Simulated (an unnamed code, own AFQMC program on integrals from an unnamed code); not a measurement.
# OsO₄ (singlet): AFQMC on the coupled-cluster ladder, def2-TZVP, part 2 of 2

unnamed code, Gaussian basis, and an in-house AFQMC program on its integrals; all values are calculated; def2-TZVP, frozen cores. The steps go on from the part before.

### 13 CCSD(T) on UHF

Contents of in.yaml:

```yaml
crystal:
  periodic: [false, false, false]
  atoms:
    - {symbol: O, position_ang: [-0.893037, -0.135272, 1.431783]}
    - {symbol: Os, position_ang: [-0.000002, 0.000000, 0.000000]}
    - {symbol: O, position_ang: [1.433985, -0.888233, 0.143301]}
    - {symbol: O, position_ang: [-0.911156, -0.604054, -1.292567]}
    - {symbol: O, position_ang: [0.370200, 1.627559, -0.282518]}
basis:
  gaussian: {orbitals: def2-TZVP}
magnetization: {spin_polarized: true, initial_magnetization: 0}
correlation: {method: ccsd_t, electrons: outside_noble_gas, hamiltonian_folder: ham}
```

Command:

```
$ dft run in.yaml --threads 1 --pin off --events-out ev --progress --plain --max-ram 16896MiB --backend cuda --devices 0, --max-vram 18GiB
```

What it wrote, shortened:

```text
Functional definition: HF
  name "HF"
  cite "Fock, Z. Phys. 61, 126 (1930) doi:10.1007/BF01340294"
  parent pbe
[...]
1209 factors; integrals over basis functions are off by at most 6.1e-4 eV
[...]
mean field -10592.67998218 eV, -389.2738093688 hartree, gradient 2.4e-6 eV, S^2 0.237391; 44 other end points of the search recorded, 0 dependent functions left out
determinant -10592.67998218 eV, -389.2738093688 hartree, with singles and doubles -10627.84264679 eV, -390.5660134592 hartree
determinant -10592.67953716 eV, -389.2737930147 hartree, with singles and doubles -10627.86584340 eV, -390.5668659186 hartree
determinant -10591.74614723 eV, -389.2394915672 hartree, with singles and doubles -10624.18117044 eV, -390.4314566850 hartree
determinant -10591.21085426 eV, -389.2198199137 hartree, with singles and doubles -10624.05480901 eV, -390.4268129882 hartree
[...]
determinant -10589.32976743 eV, -389.1506912474 hartree, with singles and doubles -10620.36792881 eV, -390.2913226397 hartree
determinant -10589.19914052 eV, -389.1458907970 hartree, with singles and doubles -10620.09200082 eV, -390.2811824732 hartree
determinant -10592.67998218 eV, -389.2738093688 hartree, with singles and doubles -10627.81991186 eV, -390.5651779658 hartree
determinant -10592.67953716 eV, -389.2737930147 hartree, with singles and doubles -10627.82451411 eV, -390.5653470954 hartree
8 core orbitals not correlated: weight in the atoms' cores, before any rotation towards them, 0.993 or more for the frozen orbitals, at most 0.005 for the correlated occupied ones
reference -10592.67953716 eV, -389.2737930147 hartree; 16, 16 occupied and 140, 140 virtual orbitals, 1209 factors
second order -39.69799768 eV of doubles, -0.00000000 eV of singles
cycle   1  -35.14499969 eV  change   -2.3e-5 eV  update   7.0e-6
perturbative correction -2.86377723 eV, -0.1052418719 hartree
Total energy: -10630.68831408 eV, -390.6705898032 hartree
```

Wall time 88 s (1 × NVIDIA H100 80GB HBM3 with 1 thread of AMD EPYC 7R13 (Zen 3), shared host); peak host memory 5.3 GiB.

From the report: ⟨S²⟩ of the determinant 0.167 (pure singlet: 0.00); correlation -38.0088 eV; T1 0.037; largest double amplitude 0.04.

This run also writes the integrals to the folder ham.

### 14 Phaseless AFQMC, single-determinant trial on UHF

It reads the integrals that the CCSD(T) run on this determinant wrote.

Command:

```
$ afqmc ham --method phaseless --trial hf --walkers 600 --populations 10 --least-time 40 --time-step 0.005 --steps-per-block 20 --equilibration-blocks 112 --max-blocks 4000 --target-error 0.0017000000000000001 --factor-cut 1e-05 --start spin_pure --seed 706 --taylor-order 6
```

What it wrote:

```text
orbitals 156  electrons 16 16  factors 1193 of 1209
reference energy -389.27379301 Eh
CCSD correlation -1.29155451 Eh in 18 cycles, weight of the determinant in the CISD state 0.6723
energy of the start -389.279702 Eh
 block  time / (1/Eh)  mean weight  energy / Eh
     1     0.100  1.0094  -389.738315
     2     0.200  1.0113  -390.010981
     3     0.300  1.0114  -390.177294
     4     0.400  1.0095  -390.283547
     5     0.500  1.0088  -390.378870
     6     0.600  1.0063  -390.448865
     7     0.700  1.0066  -390.456989
     8     0.800  1.0022  -390.502866
     9     0.900  1.0010  -390.478064
    10     1.000  1.0021  -390.475053
    25     2.500  0.9992  -390.700777
    49     4.900  1.0013  -390.672357
    73     7.300  0.9980  -390.710143
    97     9.700  1.0003  -390.675454
   121    12.100  0.9977  -390.715383
   145    14.500  1.0021  -390.699138
   169    16.900  0.9993  -390.665409
   193    19.300  0.9995  -390.666564
   217    21.700  0.9992  -390.650339
   241    24.100  1.0019  -390.687922
   265    26.500  1.0012  -390.716919
   289    28.900  0.9994  -390.654237
   313    31.300  1.0007  -390.726262
   337    33.700  0.9960  -390.682496
   361    36.100  0.9983  -390.631306
   385    38.500  1.0008  -390.671798
   409    40.900  1.0006  -390.698967
   433    43.300  0.9966  -390.652752
   457    45.700  0.9992  -390.731370
   481    48.100  1.0009  -390.709893
   505    50.500  1.0020  -390.689648
   529    52.900  0.9993  -390.670423
   553    55.300  0.9999  -390.659341
   577    57.700  1.0047  -390.758601
   601    60.100  1.0029  -390.694767
   625    62.500  0.9997  -390.659612
   649    64.900  0.9991  -390.649340
   673    67.300  1.0008  -390.696874
   697    69.700  1.0024  -390.682775
   721    72.100  0.9994  -390.662049
   745    74.500  1.0018  -390.746530
   769    76.900  1.0003  -390.661249
   793    79.300  0.9989  -390.735346
   817    81.700  1.0008  -390.640322
   841    84.100  0.9999  -390.678785
   865    86.500  1.0022  -390.621438
   889    88.900  1.0017  -390.638542
   913    91.300  0.9995  -390.730877
   937    93.700  1.0024  -390.680270
   961    96.100  1.0040  -390.714979
error from the spread of 10 populations
energy -390.685290 +/- 0.003459 Eh
```

Hardware: 1 × NVIDIA H100 80GB HBM3 with 2 threads of AMD EPYC 7R13 (Zen 3), shared host.

Energy -10631.0883 ± 0.0941 eV. Caveats: constraint bias not in the error; error above the target.

### 15 All levels side by side

On the RHF determinant, counted from CCSD(T) (a yardstick, not exact):

```csv
level,energy (eV),from CCSD(T) (kcal/mol),statistical error (kcal/mol)
HF,-10592.6769,+877.51,
MP2,-10632.7692,-47.04,
CCSD,-10627.8357,+66.73,
CCSD(T),-10630.7294,0.00,
"Phaseless AFQMC, single-determinant trial, step 0.005, 600 walkers",-10630.9942,-6.11,1.98
```

On the UHF determinant, counted from CCSD(T) (a yardstick, not exact):

```csv
level,energy (eV),from CCSD(T) (kcal/mol),statistical error (kcal/mol)
HF,-10592.6795,+876.50,
MP2,-10632.3775,-38.95,
CCSD,-10627.8245,+66.04,
CCSD(T),-10630.6883,0.00,
"Phaseless AFQMC, single-determinant trial, step 0.005, 600 walkers",-10631.0883,-9.22,2.17
```

The functionals' totals stand on their own zeros and serve differences with other points: PBE -10654.913 eV; r2SCAN -10658.553 eV; PBE0 -10650.874 eV; B3LYP -10660.651 eV; wB97M-V -10654.392 eV; B2PLYP -10650.234 eV.

### 16 Summary of results

The summary covers parts 1 to 2.

```
                                                     quantity                  value
Phaseless AFQMC, single-determinant trial on RHF from CCSD(T)  -6.11 ± 1.98 kcal/mol
Phaseless AFQMC, single-determinant trial on UHF from CCSD(T)  -9.22 ± 2.17 kcal/mol
```

**Reading.** Error bars are statistical and leave out the constraint, the time step and what remains of the start. Os carries a core potential, and spin-orbit coupling is left out.
